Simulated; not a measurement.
# Ti9SiO20: the cost of one run

Method: DFT PBE, scalar-relativistic, plane waves, PAW.

3 further runs of the same task are left out: 3 set aside as unsound or not needed.

**1. The starting structure**

The cell holds 30 atoms (O20SiTi9): a = 7.720 Å, b = 7.720 Å, c = 7.720 Å, α = 102.18°, β = 113.24°, γ = 113.24°.

The coordinates of this cell stand in the input of its own run.

The host was relaxed before at PBE: a = 3.799 Å, b = 3.799 Å, c = 9.698 Å, α = 90.00°, β = 90.00°, γ = 90.00° (conventional cell), 11.665 Å³/atom.

Places, in fractions of the supercell: Si in place of Ti at (0.400, 0.800, 0.600). The start keeps the symmetry of the ideal site.

Earlier runs gave the host's free energy in this supercell, -36387.487 eV, its gap, 2.12 eV.

**2. Charge 0, atoms relaxed**

Input file input.yaml:

```yaml
crystal:
  lattice:
    - [-1.8995999942, -5.6987999826, 4.8488731938]
    - [-5.6987999826, 1.8995999942, -4.8488731938]
    - [5.6987999826, -1.8995999942, -4.8488731938]
  atoms:
    - { symbol: Si, position: [0.4, 0.8, 0.6] }
    - { symbol: Ti, position: [0.0, 0.0, 0.0] }
    - { symbol: Ti, position: [0.2, 0.4, 0.8] }
    - { symbol: Ti, position: [0.8, 0.6, 0.2] }
    - { symbol: Ti, position: [0.6, 0.2, 0.4] }
    - { symbol: Ti, position: [0.5, 0.25, 0.75] }
    - { symbol: Ti, position: [0.1, 0.45, 0.15] }
    - { symbol: Ti, position: [0.3, 0.85, 0.95] }
    - { symbol: Ti, position: [0.9, 0.05, 0.35] }
    - { symbol: Ti, position: [0.7, 0.65, 0.55] }
    - { symbol: O, position: [0.5, 0.0435185418, 0.5435185418] }
    - { symbol: O, position: [0.1, 0.2435185418, 0.9435185418] }
    - { symbol: O, position: [0.3, 0.6435185418, 0.7435185418] }
    - { symbol: O, position: [0.9, 0.8435185418, 0.1435185418] }
    - { symbol: O, position: [0.7, 0.4435185418, 0.3435185418] }
    - { symbol: O, position: [0.4, 0.5935185418, 0.3935185418] }
    - { symbol: O, position: [1.0, 0.7935185418, 0.7935185418] }
    - { symbol: O, position: [0.2, 0.1935185418, 0.5935185418] }
    - { symbol: O, position: [0.8, 0.3935185418, 0.9935185418] }
    - { symbol: O, position: [0.6, 0.9935185418, 0.1935185418] }
    - { symbol: O, position: [0.5, 0.4564814582, 0.9564814582] }
    - { symbol: O, position: [0.1, 0.6564814582, 0.3564814582] }
    - { symbol: O, position: [0.3, 0.0564814582, 0.1564814582] }
    - { symbol: O, position: [0.9, 0.2564814582, 0.5564814582] }
    - { symbol: O, position: [0.7, 0.8564814582, 0.7564814582] }
    - { symbol: O, position: [0.4, 0.0064814582, 0.8064814582] }
    - { symbol: O, position: [1.0, 0.2064814582, 0.2064814582] }
    - { symbol: O, position: [0.2, 0.6064814582, 0.0064814582] }
    - { symbol: O, position: [0.8, 0.8064814582, 0.4064814582] }
    - { symbol: O, position: [0.6, 0.4064814582, 0.6064814582] }
  host:
    lattice:
      - [-1.8995999942, 1.8995999942, 4.8488731938]
      - [1.8995999942, -1.8995999942, 4.8488731938]
      - [1.8995999942, 1.8995999942, -4.8488731938]
    atoms:
      - { symbol: Ti, position: [0.0, 0.0, 0.0] }
      - { symbol: Ti, position: [0.75, 0.25, 0.5] }
      - { symbol: O, position: [0.9564814582, 0.4564814582, 0.5] }
      - { symbol: O, position: [0.2064814582, 0.2064814582, 0.0] }
      - { symbol: O, position: [0.5435185418, 0.0435185418, 0.5] }
      - { symbol: O, position: [0.7935185418, 0.7935185418, 0.0] }
basis:
  ecutwfc: 420
  xc_grid: 2
kpoints:
  mp_grid: { grid: [2, 2, 2], shift: [0.5, 0.5, 0.5] }
hamiltonian:
  xc: pbe
scf:
  occupations: { method: gaussian, width: 0.02 }
output:
  forces: true
  stress: false
  eigenvalues: true
  charged_corrections: { defect_position: [0.4, 0.8, 0.6] }
  write_density: true
  write_potential: true
  elf: true
  volumetric_format: npy
relax:
  adjacent_minimum: "off"
  f_tol: 0.03
  max_steps: 40
```

The run is started by

```bash
> dft run input.yaml --threads 8 --pin off --max-ram 16384MiB --backend cpu --events-out ev --progress --plain --runs-dir out
```

What time and memory should one allow on 8 threads of Arm Neoverse V2, shared host?

About 35 s, with a peak of 1.1 GiB.
